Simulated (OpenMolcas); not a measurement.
# Re²⁺ among point charges: CASSCF and CASPT2 levels and susceptibility, part 2 of 2

How does a field of 5 point charges split the states of Re²⁺, and what χT follows?

OpenMolcas 26.06; ANO-RCC-VDZP, DKH2, active space 5 electrons in 5 orbitals (5d), orbitals: per spin and parity. Surroundings: 5 point charges of -2 e arranged as a trigonal bipyramid (D3h), 2.23 Å from the ion, with the axial distance 2.275 Å. The steps go on from the part before.

## (7) CASPT2: IPEA 0.25, imaginary shift 0.1 (closed shells correlated: 4f 5s 5p)

The input, a.inp:

```
>>> COPY JOB001 $Project.JobIph
&CASPT2
Multistate=1 1
Frozen=23
IPEA=0.25
Imaginary=0.1
MaxIter=60
WThr=0.0 0.3 0.05
PrWF=0.5
NoMix
>>> COPY JOB002 $Project.JobIph
&CASPT2
Multistate=24 1 2 3 4 5 6 7 8 9 10 11 12 13 14 15 16 17 18 19 20 21 22
23 24
NoMult
Frozen=23
IPEA=0.25
Imaginary=0.1
MaxIter=60
WThr=0.0 0.3 0.05
PrWF=0.5
NoMix
>>> COPY JOB003 $Project.JobIph
&CASPT2
Multistate=75 1 2 3 4 5 6 7 8 9 10 11 12 13 14 15 16 17 18 19 20 21 22
23 24 25 26 27 28 29 30 31 32 33 34 35 36 37 38 39 40 41 42 43 44 45 46
47 48 49 50 51 52 53 54 55 56 57 58 59 60 61 62 63 64 65 66 67 68 69 70
71 72 73 74 75
NoMult
Frozen=23
IPEA=0.25
Imaginary=0.1
MaxIter=60
WThr=0.0 0.3 0.05
PrWF=0.5
NoMix
```

Standard output:

```text
Orbital specifications:
      -----------------------

      Symmetry species                           1
                                                 a
      Frozen orbitals                           23
      Inactive orbitals                         11
      Active orbitals                            5
      Secondary orbitals                        29
      Deleted orbitals                           0
      Number of basis functions                 68
Type of calculation                        SS-CASPT2
      Fock operator                              state-specific
      IPEA shift                                 0.25
      Real shift                                 0.00
      Imaginary shift                            0.10
      The input orbitals will be transformed to quasi-canonical
Reference energy:      -16680.5510015108
      E2 (Non-variational):      -0.7915605853
      Shift correction:          -0.0001725581
      E2 (Variational):          -0.7917331433
      Total energy:          -16681.3427346542
      Residual norm:              0.0000006850
      Reference weight:           0.91900
      Contributions to the CASPT2 correlation energy
      Active & Virtual Only:         -0.0349514427
      One Inactive Excited:          -0.1717222510
      Two Inactive Excited:          -0.5848868915
::    CASPT2 Root  1     Total energy: -16681.34273465
Orbital specifications:
      -----------------------

      Symmetry species                           1
                                                 a
      Frozen orbitals                           23
      Inactive orbitals                         11
      Active orbitals                            5
      Secondary orbitals                        29
      Deleted orbitals                           0
      Number of basis functions                 68
Type of calculation                        SS-CASPT2
      Fock operator                              state-specific
      IPEA shift                                 0.25
      Real shift                                 0.00
      Imaginary shift                            0.10
      The input orbitals will be transformed to quasi-canonical
Reference energy:      -16680.4877704710
      E2 (Non-variational):      -0.7951456477
      Shift correction:          -0.0001993083
      E2 (Variational):          -0.7953449560
      Total energy:          -16681.2831154270
      Residual norm:              0.0000005755
      Reference weight:           0.91703
      Contributions to the CASPT2 correlation energy
      Active & Virtual Only:         -0.0415871910
      One Inactive Excited:          -0.1665253374
      Two Inactive Excited:          -0.5870331193
Reference energy:      -16680.4877704634
      E2 (Non-variational):      -0.7951534408
      Shift correction:          -0.0001991569
      E2 (Variational):          -0.7953525977
      Total energy:          -16681.2831230611
      Residual norm:              0.0000005754
      Reference weight:           0.91703
      Contributions to the CASPT2 correlation energy
      Active & Virtual Only:         -0.0415900001
      One Inactive Excited:          -0.1665302655
      Two Inactive Excited:          -0.5870331752
::    CASPT2 Root  1     Total energy: -16681.28311543
::    CASPT2 Root  2     Total energy: -16681.28312306
::    CASPT2 Root  3     Total energy: -16681.27611641
::    CASPT2 Root  4     Total energy: -16681.27626324
::    CASPT2 Root  5     Total energy: -16681.25689621
::    CASPT2 Root  6     Total energy: -16681.25077424
::    CASPT2 Root  7     Total energy: -16681.24836089
::    CASPT2 Root  8     Total energy: -16681.24894545
::    CASPT2 Root  9     Total energy: -16681.24901940
::    CASPT2 Root 10     Total energy: -16681.24524506
::    CASPT2 Root 11     Total energy: -16681.24561718
::    CASPT2 Root 12     Total energy: -16681.23806105
::    CASPT2 Root 13     Total energy: -16681.23819891
::    CASPT2 Root 14     Total energy: -16681.23500968
::    CASPT2 Root 15     Total energy: -16681.22103268
::    CASPT2 Root 16     Total energy: -16681.21744683
::    CASPT2 Root 17     Total energy: -16681.21744714
::    CASPT2 Root 18     Total energy: -16681.19640030
::    CASPT2 Root 19     Total energy: -16681.19643805
::    CASPT2 Root 20     Total energy: -16681.19518321
::    CASPT2 Root 21     Total energy: -16681.17800725
::    CASPT2 Root 22     Total energy: -16681.17800037
::    CASPT2 Root 23     Total energy: -16681.17138678
::    CASPT2 Root 24     Total energy: -16681.17164596
Orbital specifications:
      -----------------------

      Symmetry species                           1
                                                 a
      Frozen orbitals                           23
      Inactive orbitals                         11
      Active orbitals                            5
      Secondary orbitals                        29
      Deleted orbitals                           0
      Number of basis functions                 68
Type of calculation                        SS-CASPT2
      Fock operator                              state-specific
      IPEA shift                                 0.25
      Real shift                                 0.00
      Imaginary shift                            0.10
      The input orbitals will be transformed to quasi-canonical
Reference energy:      -16680.4403144384
      E2 (Non-variational):      -0.7962423763
      Shift correction:          -0.0001968842
      E2 (Variational):          -0.7964392605
      Total energy:          -16681.2367536989
      Residual norm:              0.0000004974
      Reference weight:           0.91645
      Contributions to the CASPT2 correlation energy
      Active & Virtual Only:         -0.0426699806
      One Inactive Excited:          -0.1679872154
      Two Inactive Excited:          -0.5855851803
Reference energy:      -16680.4403144381
      E2 (Non-variational):      -0.7962497191
      Shift correction:          -0.0001971818
      E2 (Variational):          -0.7964469010
      Total energy:          -16681.2367613391
      Residual norm:              0.0000005033
      Reference weight:           0.91643
      Contributions to the CASPT2 correlation energy
      Active & Virtual Only:         -0.0426736923
      One Inactive Excited:          -0.1679913112
      Two Inactive Excited:          -0.5855847157
::    CASPT2 Root  1     Total energy: -16681.23675370
::    CASPT2 Root  2     Total energy: -16681.23676134
::    CASPT2 Root  3     Total energy: -16681.23477841
::    CASPT2 Root  4     Total energy: -16681.23484226
::    CASPT2 Root  5     Total energy: -16681.23455147
::    CASPT2 Root  6     Total energy: -16681.23473193
::    CASPT2 Root  7     Total energy: -16681.23470709
::    CASPT2 Root  8     Total energy: -16681.23137813
::    CASPT2 Root  9     Total energy: -16681.22874496
::    CASPT2 Root 10     Total energy: -16681.22871300
::    CASPT2 Root 11     Total energy: -16681.22413228
::    CASPT2 Root 12     Total energy: -16681.22419875
::    CASPT2 Root 13     Total energy: -16681.22281920
::    CASPT2 Root 14     Total energy: -16681.22283682
::    CASPT2 Root 15     Total energy: -16681.22289676
::    CASPT2 Root 16     Total energy: -16681.21881125
::    CASPT2 Root 17     Total energy: -16681.21221372
::    CASPT2 Root 18     Total energy: -16681.20666407
::    CASPT2 Root 19     Total energy: -16681.20669647
::    CASPT2 Root 20     Total energy: -16681.20321372
::    CASPT2 Root 21     Total energy: -16681.20330866
::    CASPT2 Root 22     Total energy: -16681.19530876
::    CASPT2 Root 23     Total energy: -16681.19359703
::    CASPT2 Root 24     Total energy: -16681.19435104
::    CASPT2 Root 25     Total energy: -16681.19445280
::    CASPT2 Root 26     Total energy: -16681.19567596
::    CASPT2 Root 27     Total energy: -16681.19566662
::    CASPT2 Root 28     Total energy: -16681.18971030
::    CASPT2 Root 29     Total energy: -16681.18537923
::    CASPT2 Root 30     Total energy: -16681.18432550
```

This run: 49 s of run time, 1 thread of Intel Xeon Platinum 8488C (Sapphire Rapids), shared host.

SS-CASPT2: lowest energy less the reference's lowest, -0.7917 hartree; reference weights 0.894 to 0.919.

States without spin-orbit coupling:

| state | degeneracy | E (cm-1) | free-ion L (%) |
| --- | --- | --- | --- |
| 6A1 | 1 | 0 | S (100) |
| 4E | 2 | 13084 | G (63) |
| 4E | 2 | 14605 | G (41) |
| 4A1 | 1 | 18839 | G (97) |
| 4A2 | 1 | 20183 | G (100) |
| 4E | 2 | 20576 | G (57) |
| 4A1 | 1 | 20713 | G (100) |
| 4E | 2 | 21356 | G (94) |
| quartet | 2 | 22958 | D (66) |
| 2E | 2 | 23259 | I (63) |
| 4A2 | 1 | 23643 | P (98) |
| 2E | 2 | 23687 | I (60) |
| 2E | 2 | 23707 | F (39) |
| 2A1 | 1 | 23743 | I (56) |
| 2A2 | 1 | 24440 | I (55) |
| 2E | 2 | 25021 | I (34) |
| doublet | 2 | 26023 | G (46) |
| 2E | 2 | 26308 | D (35) |
| 2A1 | 1 | 26318 | I (51) |
| 4A1 | 1 | 26710 | D (97) |
| 2A2 | 1 | 27198 | F (78) |
| 4E | 2 | 27497 | P (45) |
| 2A1 | 1 | 28646 | I (54) |
| doublet | 2 | 29860 | I (63) |

With spin-orbit coupling:

```
E (cm-1)  Degeneracy  2S+1                g
       0           2     6   0.00 0.00 9.72
     280           2     6   0.00 0.00 5.83
     480           2     6   1.95 5.88 5.88
   11800           2     4   0.00 0.00 3.80
   11810           2     4   0.49 0.49 6.48
   13510           2     4   0.60 0.60 9.23
   13560           2     4   0.25 1.81 1.81
   14890           2     4   1.84 1.84 3.43
   14970           2     4   0.00 0.00 2.02
   15020           2     4   0.05 0.05 6.81
   16830           2     4   0.44 0.44 1.93
   18920           2     4   1.26 2.77 2.77
   19090           2     4   0.00 0.00 3.67
   19330           2     4   0.31 0.31 2.85
   19350           2     4   0.00 0.00 2.40
   19790           2     4  0.05 0.05 11.27
   19930           2     4  0.00 0.00 10.19
   20660           2     4   2.58 2.58 6.98
   20690           2     4   1.20 1.20 4.71
   20770           2     4   1.91 2.49 2.49
   20840           2     4   0.00 0.00 2.65
   20870           2     4   2.23 2.23 2.96
   21070           2     4   0.02 0.02 1.06
   21530           2     4   0.00 0.00 1.51
```

Powder χT (cm³ K/mol): 2.97 at 2 K, 2.99 at 5 K, 3.02 at 10 K, 3.07 at 20 K, 3.25 at 50 K, 3.52 at 100 K, 3.71 at 150 K, 3.84 at 200 K, 3.93 at 250 K, 3.99 at 300 K.

## (8) The methods side by side

A. CASSCF
B. SS-CASPT2, IPEA 0.25, imaginary shift 0.1 (closed shells correlated: 4f 5s 5p)

| method | ground state | first gap with spin-orbit (cm-1) | χT at 300 K |
| --- | --- | --- | --- |
| A | 6A1 | 273.6 | 4.03 |
| B | 6A1 | 278.9 | 3.99 |

## (9) Outcome

What follows sums up all 2 parts.

```
                 quantity                                                                           value
                   method  SS-CASPT2, IPEA 0.25, imaginary shift 0.1 (closed shells correlated: 4f 5s 5p)
   spin-free ground state                                                 6A1, 1-fold in its orbital part
             lowest level                                                    2-fold, g = 0.00, 0.00, 9.72
               next level                                                                      278.9 cm⁻¹
              χT at 300 K                                                                  3.99 cm³ K/mol
effective moment at 300 K                                                                         5.65 μB
```

Cost by method:

| method | time of its own steps | time with the reference |
| --- | --- | --- |
| A. CASSCF | 44 s | 44 s |
| B. SS-CASPT2, IPEA 0.25, imaginary shift 0.1, +4f 5s 5p | 49 s | 93 s |

Times are of one thread on a shared host.

The spin-free ground state (6A1) comes to 100 % from free-ion S terms and keeps the highest spin of the shell. χT at 300 K is 3.99, against 4.39 cm³ K/mol for the spin alone, so spin-orbit coupling lowers it. An active space of the d shell alone favours high spin; real ions in strong fields can be low spin. CASPT2 does not keep the components of a term degenerate, and the means are used. The field of point charges can differ much from that of real complexes. With metal d orbitals alone active, the gaps between spin states are rough; where two lie within a few thousand cm-1, their order is open. This is an electrostatic model: the charges have no orbitals.
